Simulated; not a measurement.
# BaMo: what a guessed cell relaxes into, part 3 of 4

Where does this trial cell of BaMo go when cell and atoms are let free?

DFT PBE, scalar-relativistic, plane waves, PAW.

### 5 Relaxation repeated from the relaxed cell

Contents of input.yaml:

```yaml
crystal:
  lattice:
    - [3.9588840308, 0.0, 0.0]
    - [0.0, 3.9588840308, 0.0]
    - [0.0, 0.0, 3.9588840308]
  atoms:
    - { symbol: Ba, position: [0.0, 0.0, 0.0] }
    - { symbol: Mo, position: [0.5, 0.5, 0.5], spin: 2.89 }
basis:
  ecutwfc: 420
kpoints:
  mp_grid: { grid: [14, 14, 14] }
hamiltonian:
  xc: pbe
scf:
  occupations: { method: gaussian, width: 0.1 }
output:
  forces: true
  stress: true
  eigenvalues: true
  populations: true
  write_density: true
  write_potential: true
  elf: true
  volumetric_format: npy
magnetization:
  spin_polarized: true
relax:
  adjacent_minimum: "off"
  f_tol: 0.01
  max_steps: 80
  cell: { stress_tol: 0.05 }
```

Launch:

```sh
$ dft run input.yaml --threads 1 --pin off --max-ram 2048MiB --backend cpu --events-out ev --progress --plain --runs-dir out
```

Output (excerpt; [...] marks lines left out):

```text
Warning: RAYON_NUM_THREADS=1 ignored (pool sized by the plan → 1); use --threads N
[...]
Pseudopotentials: kind: paw
Pseudopotential: Ba, paw, valence charge 10, recommended cutoff 420 eV (normal), Ba.paw
Pseudopotential: Mo, paw, valence charge 14, recommended cutoff 420 eV (normal), Mo.paw
Functional definition: PBE
[...]
Crystal: 2 atoms, lattice volume = 62.047 Å³
[...]
  cell:  # Å, volume = 62.0467 Å³
    - [3.9588840308, 0.0, 0.0]
    - [0.0, 3.9588840308, 0.0]
    - [0.0, 0.0, 3.9588840308]
  atoms:
    - { symbol: Ba, position: [0.0, 0.0, 0.0] }
    - { symbol: Mo, position: [0.49999999999999994, 0.49999999999999994, 0.49999999999999994] }
--- Löwdin populations: 2 sites ---
  site symbol       q [e]    m [muB]
     0     Ba      8.6368     0.0040
     1     Mo     14.7361     3.0468
  spilling = 0.026131 (of n_electrons = 24.000000)
```

It took 47 s on 1 thread of Arm Neoverse V1, shared host; peak memory 0.5 GiB.

Relaxation path:

```csv
step,energy from step 1 (eV/cell),largest force component (eV/Å),pressure (GPa),volume (Å³)
1,0.0000,0.0000,0.00,62.05
2,0.0000,0.0000,0.00,62.05
```

Step 1 is the start. Step 2 repeats the geometry before it on a plane-wave basis chosen anew for that cell, so its energy need not be comparable with the rows above.

|  | before | after | change |
| --- | --- | --- | --- |
| a (Å) | 3.959 | 3.959 | 0.0 % |
| b (Å) | 3.959 | 3.959 | 0.0 % |
| c (Å) | 3.959 | 3.959 | 0.0 % |
| volume (Å³/atom) | 31.02 | 31.02 | 0.0 % |
| shortest distance (Å) | 3.428 | 3.428 | 0.0 % |
| space group (0.01 Å) | Pm-3m | Pm-3m | same |

Forces and stress were held to the start's 48 operations: a distortion of lower symmetry was not tested.

Per atom:

| atom | moment in the atom's sphere (μB) | Löwdin electrons |
| --- | --- | --- |
| Ba1 | 0.09 | 8.64 |
| Mo2 | 2.63 | 14.74 |

The Löwdin counts miss 0.63 of the 24 electrons, which the atomic orbitals do not span, so they are no charges.

Density in a lattice plane of the grid's cell (edges 3.96 and 3.96 Å, at 0.000 of the third edge), which holds Ba.

Ten even steps from ' ' (0.06 e/Å³) to '@' (1.39 e/Å³):
```
::--**%%@@%%++::..              ..::++%%@@%%**--
**##%%@@@@##==::..              ..::==##@@@@%%##
@@@@@@@@##++::..                  ..::++##@@@@@@
@@%%##**==--..                      ..--==**##%%
++++==--::..                          ..::--==++
::::::....                              ....::::
                                                
                                                
                                                
                                                
                                                
                                                
                                                
::::::....                              ....::::
++++==--::..                          ..::--==++
@@%%##**==--..                      ..--==**##%%
@@@@@@@@##++::..                  ..::++##@@@@@@
**##%%@@@@##==::..              ..::==##@@@@%%##
::--**%%@@%%++::..              ..::++%%@@%%**--
..::++%%@@%%++::..              ..::++%%@@%%++::
```
Columns run along the first of these edges and rows up along the second, over one cell in 24 and 20 even steps from the bottom left corner. Atoms in the plane (fractional): Ba at (0.00, 0.00).

ELF in the same plane.

Ten even steps from '0' (0.00) to '9' (0.86):
```
002699974200000247999620
236899963110001136999863
889999742111111124799998
999997531111211113579999
999875311123332111357899
776532111234443211123567
332211122345554322111223
111111234556665543211111
000112245566666554221100
000112345666766654321100
000112245566666554221100
111111234556665543211111
332211122345554322111223
776532111234443211123567
999875311123332111357899
999997531111211113579999
889999742111111124799998
236899963110001136999863
002699974200000247999620
001589974200000247998510
```
Columns run along the first of these edges and rows up along the second, over one cell in 24 and 20 even steps from the bottom left corner. Atoms in the plane (fractional): Ba at (0.00, 0.00).

Both are smooth fields of the valence electrons: close to the nuclei they are not physical.

Spin density (up less down) in a lattice plane of the grid's cell (edges 3.96 and 3.96 Å, at 0.000 of the third edge), which holds Ba.

Ten even steps from ' ' (-0.01 e/Å³) to '@' (0.02 e/Å³):
```
--==##@@@@##--..                  ..--##@@@@##==
##%%%%@@%%**==::..................::==**%%@@%%%%
@@@@@@@@##**==--::::::::::::::::::--==**##@@@@@@
%%####****++==----------------------==++****####
----==========================================--
......::----====++++++++++++++++++====----::....
      ..::--==++++++++++++++++++++++==--::..    
      ..::--==++++++++++++++++++++++==--::..    
      ..::--==++++++++======++++++++==--::..    
      ..::--==++++++++======++++++++==--::..    
      ..::--==++++++++======++++++++==--::..    
      ..::--==++++++++++++++++++++++==--::..    
      ..::--==++++++++++++++++++++++==--::..    
......::----====++++++++++++++++++====----::....
----==========================================--
%%####****++==----------------------==++****####
@@@@@@@@##**==--::::::::::::::::::--==**##@@@@@@
##%%%%@@%%**==::..................::==**%%@@%%%%
--==##@@@@##--..                  ..--##@@@@##==
::--**%%@@##--..                  ..--##@@%%**--
```
Columns run along the first of these edges and rows up along the second, over one cell in 24 and 20 even steps from the bottom left corner. Atoms in the plane (fractional): Ba at (0.00, 0.00).

The highest ELF values outside the cores: 0.61 between the atoms, 2.0 Å from Mo.

[end of part 3 of 4]
